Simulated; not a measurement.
# Ga₂BH (triplet): correlated methods under varied settings at distance Ga2–Ga3 = 2.626 Å

Aim: run Ga₂BH (triplet) at one geometry under a spread of methods and options, and see what each costs and gives.

Program: an electronic-structure code, Gaussian basis. Level of theory: the settings change from run to run. These are calculated values, not measurements.

32 further runs of the same task are left out: 2 for a mislabelled method, 24 that didn't finish, 6 set aside as unsound or not needed.

**1. The system**

The geometry derives from a PBE0/def2-TZVP stationary point (not a proven minimum). One bond is set to the value named and the two fragments are kept rigid. No spin-orbit coupling is included. The filled d shell of Ga may be among the frozen orbitals whatever the setting's name suggests; the logs give the count.

4 atoms, charge 0, spin multiplicity 3.

Atoms are counted from 1 here; the program's logs count them from 0.

Bond lengths: B1–Ga2 1.941 Å, B1–H4 1.189 Å, Ga2–Ga3 2.626 Å. Angles: Ga2–B1–H4 180.0°, B1–Ga2–Ga3 180.0°.

**2. CISD/6-31G***

File in.yaml:

```yaml
crystal:
  periodic: [false, false, false]
  atoms:
    - {symbol: B, position_ang: [0.000000, 0.000000, 1.329901]}
    - {symbol: Ga, position_ang: [0.000000, 0.000000, -0.611083]}
    - {symbol: Ga, position_ang: [0.000000, 0.000000, -3.237247]}
    - {symbol: H, position_ang: [0.000000, 0.000000, 2.518429]}
basis:
  gaussian: {orbitals: "6-31G*", point_charges: [{charge: 0.50, position_ang: [3.604, 0.392, 0.017]}]}
magnetization: {spin_polarized: false, initial_magnetization: 2}
correlation: {active_space: {ras: {orbitals: [4, 2, 52], electrons: 10, max_holes: 2, max_particles: 2}, fixed_orbitals: true}}
```

Run with:

```bash
$ dft run in.yaml --threads 1 --pin off --events-out ev --progress --plain --max-ram 2393MiB
```

Output:

```text
Functional definition: HF
  name "HF"
  cite "Fock, Z. Phys. 61, 126 (1930) doi:10.1007/BF01340294"
  parent pbe
  exchange = exact_x
  correlation = 0
793 factors; integrals over basis functions are off by at most 5.7e-4 eV
mean field evaluation 1: about -105337.0914 eV, gradient 1.2e1 eV
mean field evaluation 2: about -105337.1110 eV, gradient 1.2e1 eV
mean field evaluation 4: about -105338.2916 eV, gradient 3.9e0 eV
mean field evaluation 8: about -105338.3838 eV, gradient 5.5e-1 eV
mean field evaluation 16: about -105338.3906 eV, gradient 2.0e-6 eV
mean field evaluation 32: about -105338.3889 eV, gradient 1.7e-1 eV
mean field evaluation 64: about -105336.9148 eV, gradient 2.1e0 eV
mean field -105338.39063849 eV, -3871.1144550390 hartree, gradient 2.0e-6 eV, S^2 2.000000; 9 other end points of the search recorded, 0 dependent functions left out
reference -105338.39063849 eV, -3871.1144550390 hartree; 35, 33 occupied and 52, 54 virtual orbitals, 793 factors
state -105342.96406910 eV, -3871.2825255138 hartree
Total energy: -105342.96406910 eV, -3871.2825255138 hartree
```

It took 13 s on 1 thread of Intel Xeon Platinum 8488C, shared host.

From the report: 385,668 determinants.

**3. CCSD(T)/cc-pVDZ**

File in.yaml:

```yaml
crystal:
  periodic: [false, false, false]
  atoms:
    - {symbol: B, position_ang: [0.000000, 0.000000, 1.329901]}
    - {symbol: Ga, position_ang: [0.000000, 0.000000, -0.611083]}
    - {symbol: Ga, position_ang: [0.000000, 0.000000, -3.237247]}
    - {symbol: H, position_ang: [0.000000, 0.000000, 2.518429]}
basis:
  gaussian: {orbitals: cc-pVDZ}
magnetization: {spin_polarized: false, initial_magnetization: 2}
hamiltonian: {xc: {name: PBE0}}
correlation: {method: ccsd_t, electrons: outside_noble_gas, diis_vectors: 4}
scf: {omitted_lower_state_checks: [cluster_reference]}
output: {forces: true}
```

The command is unchanged.

Output (excerpt; [...] marks lines left out):

```text
Functional definition: PBE0
  name "PBE0"
  cite "Adamo & Barone, J. Chem. Phys. 110, 6158 (1999) doi:10.1063/1.478522"
  cite "Perdew, Burke & Ernzerhof, Phys. Rev. Lett. 77, 3865 (1996) doi:10.1103/PhysRevLett.77.3865"
  parent pbe
[...]
825 factors; integrals over basis functions are off by at most 9.3e-4 eV
[...]
mean field -105429.00383676 eV, -3874.4444286553 hartree, gradient 4.9e-6 eV, S^2 2.000000; 4 other end points of the search recorded, 0 dependent functions left out
29 core orbitals not correlated: weight in the atoms' cores, before any rotation towards them, 0.997 or more for the frozen orbitals, at most 0.001 for the correlated occupied ones
reference -105351.07103782 eV, -3871.5804511190 hartree; 6, 4 occupied and 38, 40 virtual orbitals, 825 factors
second order -4.45848919 eV of doubles, -0.27917704 eV of singles
cycle   1  -5.28573651 eV  change   -5.5e-1 eV  update   9.0e-2
[...]
cycle  16  -5.59269957 eV  change   -4.3e-7 eV  update   3.3e-7
perturbative correction -0.23943485 eV, -0.0087990684 hartree
[...]
Total energy: -105356.90317223 eV, -3871.7947781056 hartree
Atom 0 at     0.000000     0.000000     1.329901 Å, force    -0.000000    -0.000000     0.426191 eV/Å
Atom 1 at     0.000000     0.000000    -0.611083 Å, force    -0.000000    -0.000000    -0.446454 eV/Å
Atom 2 at     0.000000     0.000000    -3.237247 Å, force    -0.000000     0.000000    -0.373297 eV/Å
Atom 3 at     0.000000     0.000000     2.518429 Å, force     0.000000     0.000000     0.393560 eV/Å
Dipole moment:    -0.000000    -0.000000    -0.454470 e Å
Checks for a lower state left out: cluster_reference
```

Wall time 15 s (1 thread of Intel Xeon Platinum 8488C, shared host).

From the report: correlation -5.8321 eV; T1 0.029; largest double amplitude 0.07. The orbitals are Kohn-Sham ones, so correlation energy and T1 don't compare with those on Hartree-Fock orbitals.

**4. CCSDT on ROHF/6-31G**

File in.yaml:

```yaml
crystal:
  periodic: [false, false, false]
  atoms:
    - {symbol: B, position_ang: [0.000000, 0.000000, 1.329901]}
    - {symbol: Ga, position_ang: [0.000000, 0.000000, -0.611083]}
    - {symbol: Ga, position_ang: [0.000000, 0.000000, -3.237247]}
    - {symbol: H, position_ang: [0.000000, 0.000000, 2.518429]}
basis:
  gaussian: {orbitals: 6-31G}
magnetization: {spin_polarized: false, initial_magnetization: 2}
correlation: {method: ccsdt, electrons: outside_noble_gas}
scf: {lower_state_search: off}
```

Same command.

Output (excerpt; [...] marks lines left out):

```text
Functional definition: HF
  name "HF"
  cite "Fock, Z. Phys. 61, 126 (1930) doi:10.1007/BF01340294"
  parent pbe
[...]
1115 factors; integrals over basis functions are off by at most 1.4e-7 eV
[...]
mean field -105335.44607961 eV, -3871.0062444959 hartree, gradient 6.8e-6 eV, S^2 2.000000; 0 other end points of the search recorded, 0 dependent functions left out
29 core orbitals not correlated: weight in the atoms' cores, before any rotation towards them, 0.992 or more for the frozen orbitals, at most 0.002 for the correlated occupied ones
reference -105335.44607961 eV, -3871.0062444959 hartree; 6, 4 occupied and 34, 36 virtual orbitals, 1115 factors
second order -2.63769449 eV of doubles, -0.04303833 eV of singles
cycle   1  -3.24676636 eV  change   -5.6e-1 eV  update   9.7e-2
[...]
cycle  18  -3.73897598 eV  change    1.1e-6 eV  update   1.1e-6
Total energy: -105339.18505559 eV, -3871.1436493287 hartree
Checks for a lower state left out: stability, starts, cluster_reference, orbital_swaps, neighbouring_geometries, increment
```

Run time: 7.5 s. Hardware: 1 thread of Intel Xeon Platinum 8488C, shared host.

From the report: correlation -3.7390 eV; T1 0.031; largest double amplitude 0.09.

**5. MP2 on UHF/cc-pVDZ**

Edit in.yaml of step 4 so:

```diff
@@ -8,5 +8,4 @@
 basis:
-  gaussian: {orbitals: 6-31G}
-magnetization: {spin_polarized: false, initial_magnetization: 2}
-correlation: {method: ccsdt, electrons: outside_noble_gas}
-scf: {lower_state_search: off}
+  gaussian: {orbitals: cc-pVDZ}
+magnetization: {spin_polarized: true, initial_magnetization: 2}
+correlation: {method: mp2, electrons: outside_noble_gas}
```

Launched as before.

Output (excerpt; [...] marks lines left out):

```text
Functional definition: HF
  name "HF"
  cite "Fock, Z. Phys. 61, 126 (1930) doi:10.1007/BF01340294"
  parent pbe
[...]
825 factors; integrals over basis functions are off by at most 9.3e-4 eV
[...]
mean field -105351.86536520 eV, -3871.6096421119 hartree, gradient 2.6e-6 eV, S^2 2.031652; 14 other end points of the search recorded, 0 dependent functions left out
29 core orbitals not correlated: weight in the atoms' cores, before any rotation towards them, 0.998 or more for the frozen orbitals, at most 0.001 for the correlated occupied ones
reference -105351.86536520 eV, -3871.6096421119 hartree; 6, 4 occupied and 38, 40 virtual orbitals, 825 factors
second order -4.08517508 eV of doubles, -0.00000000 eV of singles
Total energy: -105355.95054028 eV, -3871.7597695272 hartree
```

Run time: 17 s. Hardware: 1 thread of Intel Xeon Platinum 8488C, shared host.

From the report: ⟨S²⟩ of the determinant 2.032 (pure triplet: 2.00).

**6. CCSD on UHF/6-31G**

Edit in.yaml of step 5 so:

```diff
@@ -8,4 +8,5 @@
 basis:
-  gaussian: {orbitals: cc-pVDZ}
+  gaussian: {orbitals: 6-31G, fitting: {mean_field: def2-universal-jkfit}}
 magnetization: {spin_polarized: true, initial_magnetization: 2}
-correlation: {method: mp2, electrons: outside_noble_gas}
+correlation: {method: ccsd, electrons: outside_noble_gas}
+output: {forces: true}
```

The command is unchanged.

Output (excerpt; [...] marks lines left out):

```text
Functional definition: HF
  name "HF"
  cite "Fock, Z. Phys. 61, 126 (1930) doi:10.1007/BF01340294"
  parent pbe
[...]
625 factors; integrals over basis functions are off by at most 3.7e-2 eV
[...]
mean field -105335.53189018 eV, -3871.0093979762 hartree, gradient 3.0e-6 eV, S^2 2.030322; 17 other end points of the search recorded, 0 dependent functions left out
determinant -105335.53189018 eV, -3871.0093979762 hartree, with singles and doubles -105339.01957414 eV, -3871.1375679979 hartree
determinant -105334.35434588 eV, -3870.9661240215 hartree, with singles and doubles -105337.75611671 eV, -3871.0911367936 hartree
determinant -105334.33970089 eV, -3870.9655858279 hartree, with singles and doubles -105337.73260814 eV, -3871.0902728696 hartree
determinant -105334.11841581 eV, -3870.9574537512 hartree, with singles and doubles -105337.31525557 eV, -3871.0749354454 hartree
[...]
29 core orbitals not correlated: weight in the atoms' cores, before any rotation towards them, 0.992 or more for the frozen orbitals, at most 0.002 for the correlated occupied ones
reference -105335.53189018 eV, -3871.0093979762 hartree; 6, 4 occupied and 34, 36 virtual orbitals, 625 factors
second order -2.61420538 eV of doubles, -0.00000000 eV of singles
cycle   1  -3.49552898 eV  change    3.4e-4 eV  update   1.0e-3
[...]
cycle  13  -3.49541661 eV  change   -2.5e-8 eV  update   4.9e-8
[...]
Total energy: -105339.02730679 eV, -3871.1378521673 hartree
Atom 0 at     0.000000     0.000000     1.329901 Å, force    -0.000000     0.000000     0.359181 eV/Å
Atom 1 at     0.000000     0.000000    -0.611083 Å, force     0.000000     0.000000    -0.149513 eV/Å
Atom 2 at     0.000000     0.000000    -3.237247 Å, force    -0.000000    -0.000000    -0.506690 eV/Å
Atom 3 at     0.000000     0.000000     2.518429 Å, force    -0.000000    -0.000000     0.297022 eV/Å
Dipole moment:    -0.000000     0.000000    -0.482809 e Å
```

It took 51 s on 1 thread of Intel Xeon Platinum 8488C, shared host.

From the report: ⟨S²⟩ of the determinant 2.030 (pure triplet: 2.00); correlation -3.4954 eV; T1 0.023; largest double amplitude 0.07.

**7. MP2 on UHF/STO-3G**

Edit in.yaml of step 6 so:

```diff
@@ -8,5 +8,5 @@
 basis:
-  gaussian: {orbitals: 6-31G, fitting: {mean_field: def2-universal-jkfit}}
+  gaussian: {orbitals: STO-3G}
 magnetization: {spin_polarized: true, initial_magnetization: 2}
-correlation: {method: ccsd, electrons: outside_noble_gas}
+correlation: {method: mp2, electrons: all}
 output: {forces: true}
```

The command is unchanged.

Output (excerpt; [...] marks lines left out):

```text
Functional definition: HF
  name "HF"
  cite "Fock, Z. Phys. 61, 126 (1930) doi:10.1007/BF01340294"
  parent pbe
[...]
423 factors; integrals over basis functions are off by at most 2.0e-4 eV
[...]
mean field -104133.85406630 eV, -3826.8485524750 hartree, gradient 1.6e-6 eV, S^2 3.496495; 63 other end points of the search recorded, 0 dependent functions left out
reference -104133.85406630 eV, -3826.8485524750 hartree; 35, 33 occupied and 7, 9 virtual orbitals, 423 factors
second order -1.82714300 eV of doubles, -0.00000000 eV of singles
[...]
Total energy: -104135.68120930 eV, -3826.9156987419 hartree
Atom 0 at     0.000000     0.000000     1.329901 Å, force    -0.000000     0.000000    -3.509077 eV/Å
Atom 1 at     0.000000     0.000000    -0.611083 Å, force     0.000000    -0.000000     1.745183 eV/Å
Atom 2 at     0.000000     0.000000    -3.237247 Å, force     0.000000     0.000000     2.372526 eV/Å
Atom 3 at     0.000000     0.000000     2.518429 Å, force     0.000000    -0.000000    -0.608632 eV/Å
Dipole moment:    -0.000000     0.000000     0.204134 e Å
```

It took 97 s on 1 thread of Intel Xeon Platinum 8488C, shared host.

From the report: ⟨S²⟩ of the determinant 3.496 (pure triplet: 2.00). The determinant is far from a pure spin state, so its energy mixes those of several spin states (harmless only where they are near-degenerate, as at dissociation).

**8. MRCISD+Q(relaxed)(2,5)/STO-3G**

Edit in.yaml of step 7 so:

```diff
@@ -9,4 +9,3 @@
   gaussian: {orbitals: STO-3G}
-magnetization: {spin_polarized: true, initial_magnetization: 2}
-correlation: {method: mp2, electrons: all}
-output: {forces: true}
+magnetization: {spin_polarized: false, initial_magnetization: 2}
+correlation: {method: fic_mrcisd_q_relaxed, electrons: outside_noble_gas, active_space: {window: {electrons: 2, orbitals: 5}}}
```

The command is unchanged.

Output (excerpt; [...] marks lines left out):

```text
Functional definition: HF
  name "HF"
  cite "Fock, Z. Phys. 61, 126 (1930) doi:10.1007/BF01340294"
  parent pbe
[...]
423 factors; integrals over basis functions are off by at most 2.0e-4 eV
[...]
mean field -104132.36024670 eV, -3826.7936556174 hartree, gradient 1.2e-6 eV, S^2 2.000000; 36 other end points of the search recorded, 0 dependent functions left out
reference -104132.36024670 eV, -3826.7936556174 hartree; 35, 33 occupied and 7, 9 virtual orbitals, 423 factors
state -104132.36024671 eV, -3826.7936556179 hartree
contracted CI cycle   1: correlation 0.00000000 eV, 0.0000000000 hartree, residual 1.09e1 eV
contracted CI cycle   2: correlation -3.76328334 eV, -0.1382981120 hartree, residual 3.12e0 eV
contracted CI cycle   3: correlation -4.16794296 eV, -0.1531690785 hartree, residual 1.40e0 eV
contracted CI cycle   4: correlation -4.25408783 eV, -0.1563348443 hartree, residual 6.25e-1 eV
contracted CI cycle   5: correlation -4.27382809 eV, -0.1570602853 hartree, residual 2.97e-1 eV
[...]
contracted CI cycle   6: correlation -2.18622006 eV, -0.0803421053 hartree, residual 4.09e-2 eV
contracted CI cycle   7: correlation -2.18629395 eV, -0.0803448208 hartree, residual 1.68e-2 eV
contracted CI cycle   8: correlation -2.18630561 eV, -0.0803452492 hartree, residual 6.58e-3 eV
contracted CI cycle   9: correlation -2.18630748 eV, -0.0803453181 hartree, residual 3.19e-3 eV
contracted CI cycle  10: correlation -2.18630791 eV, -0.0803453339 hartree, residual 1.15e-3 eV
contracted CI cycle  11: correlation -2.18630797 eV, -0.0803453361 hartree, residual 4.54e-4 eV
state -104125.88997100 eV, -3826.5558773712 hartree; corrected -104128.28050492 eV, -3826.6437278721 hartree
state -104132.35993613 eV, -3826.7936442042 hartree; corrected -104137.68807528 eV, -3826.9894497063 hartree
WARN: 3 active orbitals are nearly empty or full. The corrections depend on them more than the energy does, and are more stable in an active space without them
WARN: the results are in doubt because another end's mean lies 0.000 eV lower, and its corrected mean 0.012 eV higher
Total energy: -104137.68807528 eV, -3826.9894497063 hartree
In doubt: another end's mean lies 0.000 eV lower, and its corrected mean 0.012 eV higher
```

It took 2 min on 1 thread of Intel Xeon Platinum 8488C, shared host.

From the report: 25 determinants; active occupations 1.00, 1.00, 0.00, 0.00, 0.00. The program marks this result as in doubt; its last lines say why.

**9. CCSD(T) on UHF/cc-pVDZ**

File in.yaml:

```yaml
crystal:
  periodic: [false, false, false]
  atoms:
    - {symbol: B, position_ang: [0.000000, 0.000000, 1.329901]}
    - {symbol: Ga, position_ang: [0.000000, 0.000000, -0.611083]}
    - {symbol: Ga, position_ang: [0.000000, 0.000000, -3.237247]}
    - {symbol: H, position_ang: [0.000000, 0.000000, 2.518429]}
basis:
  gaussian: {orbitals: cc-pVDZ}
magnetization: {spin_polarized: true, initial_magnetization: 2}
correlation: {method: ccsd_t, electrons: outside_noble_gas}
accuracy: high
```

Launched as before.

Output (excerpt; [...] marks lines left out):

```text
Functional definition: HF
  name "HF"
  cite "Fock, Z. Phys. 61, 126 (1930) doi:10.1007/BF01340294"
  parent pbe
[...]
1431 factors; integrals over basis functions are off by at most 4.4e-9 eV
[...]
mean field -105351.86543071 eV, -3871.6096445194 hartree, gradient 2.8e-8 eV, S^2 2.031652; 20 other end points of the search recorded, 0 dependent functions left out
determinant -105351.86543071 eV, -3871.6096445194 hartree, with singles and doubles -105357.04007383 eV, -3871.7998091465 hartree
determinant -105350.75218092 eV, -3871.5687333441 hartree, with singles and doubles -105355.65855426 eV, -3871.7490392386 hartree
determinant -105350.68552636 eV, -3871.5662838345 hartree, with singles and doubles -105355.62047982 eV, -3871.7476400289 hartree
determinant -105350.61673695 eV, -3871.5637558702 hartree, with singles and doubles -105355.53284788 eV, -3871.7444196146 hartree
[...]
determinant -105349.89565211 eV, -3871.5372564909 hartree, with singles and doubles -105355.45433063 eV, -3871.7415341589 hartree
determinant -105348.74182785 eV, -3871.4948542316 hartree, with singles and doubles -105354.59334580 eV, -3871.7098935498 hartree
determinant -105348.62236404 eV, -3871.4904640175 hartree, with singles and doubles -105354.26067266 eV, -3871.6976680375 hartree
29 core orbitals not correlated: weight in the atoms' cores, before any rotation towards them, 0.998 or more for the frozen orbitals, at most 0.001 for the correlated occupied ones
reference -105351.86543071 eV, -3871.6096445194 hartree; 6, 4 occupied and 38, 40 virtual orbitals, 1431 factors
second order -4.08518885 eV of doubles, -0.00000000 eV of singles
cycle   1  -5.17437082 eV  change    2.7e-4 eV  update   1.5e-3
[...]
cycle  22  -5.17444405 eV  change   8.3e-11 eV  update  9.5e-10
perturbative correction -0.21409746 eV, -0.0078679365 hartree
Total energy: -105357.25397222 eV, -3871.8076697674 hartree
```

Run time: 90 s. Hardware: 1 thread of Intel Xeon Platinum 8488C, shared host; peak memory 0.39 GiB.

From the report: ⟨S²⟩ of the determinant 2.032 (pure triplet: 2.00); correlation -5.3885 eV; T1 0.026; largest double amplitude 0.07.

**10. The runs in one table**

Where basis and cores are those of an earlier UCCSDT(Q)/cc-pVDZ run (-105357.3296 eV), and the state is the same kind, the miss against it is given. † marks a result that the program doubts.

```
                              level         correlated  functions   energy (eV)  from UCCSDT(Q) (meV)   time
CISD/6-31G* (beside a point charge)  outside noble gas         87  -105342.9641                         13 s
 CCSD(T)/cc-pVDZ (on PBE0 orbitals)  outside noble gas         73  -105356.9032                 426.4   15 s
                CCSDT on ROHF/6-31G  outside noble gas         69  -105339.1851                        7.5 s
                 MP2 on UHF/cc-pVDZ  outside noble gas         73  -105355.9505                1379.0   17 s
                  CCSD on UHF/6-31G  outside noble gas         69  -105339.0273                         51 s
                  MP2 on UHF/STO-3G                all         42  -104135.6812                         97 s
    MRCISD+Q(relaxed)(2,5)/STO-3G †  outside noble gas         42  -104137.6881                        2 min
             CCSD(T) on UHF/cc-pVDZ  outside noble gas         73  -105357.2540                  75.6   90 s
```

**11. Results**

| quantity | value |
| --- | --- |
| runs | 8 |
| quickest | CCSDT on ROHF/6-31G, 7.5 s |
| slowest | MRCISD+Q(relaxed)(2,5)/STO-3G †, 2 min |

In words: Total energies in different bases, with other cores or another treatment of relativity can't be set against each other. MRCISD+Q(relaxed)(2,5)/STO-3G † took 16 times as long as CCSDT on ROHF/6-31G; the jobs differ in more than the method. Among the correlated runs with a miss given, it spans +76 to +1379 meV. Cores frozen from Kohn-Sham orbitals shift the total energy.
